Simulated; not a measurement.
**Sn3W: one candidate of a structure search**

Aim: relax a trial structure of Sn3W and see where it ends.

Computed with an electronic-structure code (DFT PBE, scalar-relativistic, plane waves, PAW, unless a step's input says otherwise).

## (1) Starting point

Symmetry: Pm-3m, No. 221, cubic system. Conventional cell: a = 4.776 Å, b = 4.776 Å, c = 4.776 Å, α = 90.00°, β = 90.00°, γ = 90.00°. Sn (site symmetry 4/mmm) is surrounded by 8 Sn at 3.38 Å and 4 W at 3.38 Å. Around W (site symmetry m-3m) lie 12 Sn at 3.38 Å.

Coordinates:

```cif
data_structure
_symmetry_space_group_name_H-M 'Pm-3m'
_symmetry_Int_Tables_number 221
_cell_length_a 4.7757
_cell_length_b 4.7757
_cell_length_c 4.7757
_cell_angle_alpha 90.000
_cell_angle_beta 90.000
_cell_angle_gamma 90.000
_cell_volume 108.92
loop_
_atom_site_label
_atom_site_type_symbol
_atom_site_symmetry_multiplicity
_atom_site_Wyckoff_symbol
_atom_site_fract_x
_atom_site_fract_y
_atom_site_fract_z
_atom_site_occupancy
Sn1 Sn 3 c 0.00000 0.50000 0.50000 1
W1 W 1 a 0.00000 0.00000 0.00000 1
```

A structure generator made this guess: species swapped into a database cell of Ga3Bi (Pm-3m, No. 221), with Sn on the Ga sites and W on the Bi sites. Its size is a rough estimate.

## (2) Probe: one point on a coarse mesh

Input file input.yaml:

```yaml
crystal:
  lattice:
    - [4.77574563, 0.0, 0.0]
    - [0.0, 4.77574563, 0.0]
    - [0.0, 0.0, 4.77574563]
  atoms:
    - { symbol: Sn, position: [0.0, 0.5, 0.5] }
    - { symbol: Sn, position: [0.5, 0.0, 0.5] }
    - { symbol: Sn, position: [0.5, 0.5, 0.0] }
    - { symbol: W, position: [0.0, 0.0, 0.0] }
basis:
  ecutwfc: 420
kpoints:
  mp_grid: { grid: [4, 4, 4] }
hamiltonian:
  xc: pbe
scf:
  occupations: { method: gaussian, width: 0.1 }
  lower_state_search: "off"
output:
  forces: true
  stress: true
  eigenvalues: true
```

Command:

```sh
$ dft run input.yaml --threads 1 --pin off --max-ram 2560MiB --backend cpu --events-out ev --progress --plain --runs-dir out
```

The program printed, shortened:

```text
Warning: RAYON_NUM_THREADS=1 ignored (pool sized by the plan → 1); use --threads N
[...]
Pseudopotentials: kind: paw
Pseudopotential: Sn, paw, valence charge 14, recommended cutoff 420 eV (normal), Sn.paw
Pseudopotential: W, paw, valence charge 14, recommended cutoff 420 eV (normal), W.paw
Functional definition: PBE
[...]
Crystal: 4 atoms, lattice volume = 108.924 Å³
Basis set: ecut = 420 eV, 2103 PW (Γ), exchange–correlation on 64×64×64 points (8 copies of the dense FFT grid, shifted against one another)
Bands: 34, of which v1, the nominal top of the filled ones, is band 28 counted from 1 (27 counted from 0)
Symmetry: 48 space group operations
Space group: Pm-3m (ITA 221), of the structure as read, at distance tolerance 4.8e-5 Å
[...]
SCF converged after 7 iterations
Free energy (F): -28453.044934 eV
[...]
E sigma→0 (E₀):  -28453.027790 eV
Entropy (-TS):   -0.034288 eV (-8.572 meV/atom)
Fermi energy:    11.019095 eV
[...]
--- Forces (eV/Å), atoms counted from 1 ---
  atom   1  Sn     0.00000000    -0.00000000    -0.00000000
  atom   2  Sn     0.00000000    -0.00000000    -0.00000000
  atom   3  Sn     0.00000000    -0.00000000     0.00000000
  atom   4  W     -0.00000000    -0.00000000     0.00000000
[...]
--- Stress (GPa, compression-positive) ---
      -10.699292       0.000000       0.000000
       -0.000000     -10.699292       0.000000
        0.000000      -0.000000     -10.699292
  P = ⅓ Tr σ = -10.6993 GPa (-106.993 kbar)
--- Band table (eV; the first three rows and the last of 10) ---
[...]
```

It took 3.5 s on 1 thread of Intel Xeon at 2.50GHz (Skylake/Cascade Lake), shared host; peak memory 0.38 GiB.

From the probe: pressure -10.7 GPa, largest force 0.00 eV/Å, gap on this mesh none (metal). A cheap, loose relaxation comes first.

(Continued in part 2 of 3.)
